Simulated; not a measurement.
The system is TaSb2.

```xyz
6
Lattice="5.1377 -1.8489 0.0000 5.1377 1.8489 0.0000 -4.2457 0.0000 7.1993" Properties=species:S:1:pos:R:3 pbc="T T T"
Ta    0.7507    0.0000    1.3606
Ta    5.2790    0.0000    5.8387
Sb    2.3404    0.0000    6.4052
Sb    3.6892    0.0000    0.7942
Sb    6.7787    0.0000    3.3455
Sb   -0.7490    0.0000    3.8538
```

The cell is a database's computed one.

| Item | Value |
| --- | --- |
| Program | unnamed code |
| Task | relaxation of cell and atoms |
| Functional | PBEsol |
| Potentials or basis | built-in PAW |
| Cutoff | 420 eV (not typed: the program's choice for these potentials) |
| k mesh | 8 × 8 × 4 |
| Occupations | fermi-dirac, width 0.05 eV |
| Spin | no spin polarisation |

At the start: volume 22.80 Å³/atom.

Q: How do energy, volume and symmetry change on relaxing?

A: It ends after 4 steps and the volume is 22.11 Å³/atom (-3.0 %); space group C2/m (No. 12, to 0.05 Å).

The path:
```csv
step,energy change (eV),largest force (eV/Å),volume (Å³)
1,0.0000,0.1027,136.77
2,-0.0454,0.0183,133.14
3,-0.0462,0.0032,132.68
4,-0.0450,0.0032,132.68
```

Final structure:
```xyz
6
Lattice="5.1125 -1.8175 0.0102 5.1125 1.8175 0.0102 -4.2107 0.0000 7.1313" Properties=species:S:1:pos:R:3 pbc="T T T"
Ta    0.7468    0.0000    1.3451
Ta    5.2675    0.0000    5.8064
Sb    2.3508    0.0000    6.3330
Sb    3.6636    0.0000    0.8186
Sb    6.7519    0.0000    3.3365
Sb   -0.7375    0.0000    3.8150
```

Caveat: the plane-wave basis is chosen anew once the cell has moved, so the energies of steps on either side of that aren't comparable; the PAW data sets come from PBE, with cores solved anew for the run's functional, which leaves a small shift of forces and pressure.

A run of the PBEsol cell relaxation behind this (6 atoms in its input) took 3.6 min of wall time on one thread of Intel Xeon at 2.3 GHz, with a peak memory of 0.75 GiB. Launch command: `dft run input.yaml --threads 1 --pin off --max-ram 3584MiB --backend cpu --events-out ev --progress --plain --runs-dir out`. The host was shared with other jobs. The program was a development build.
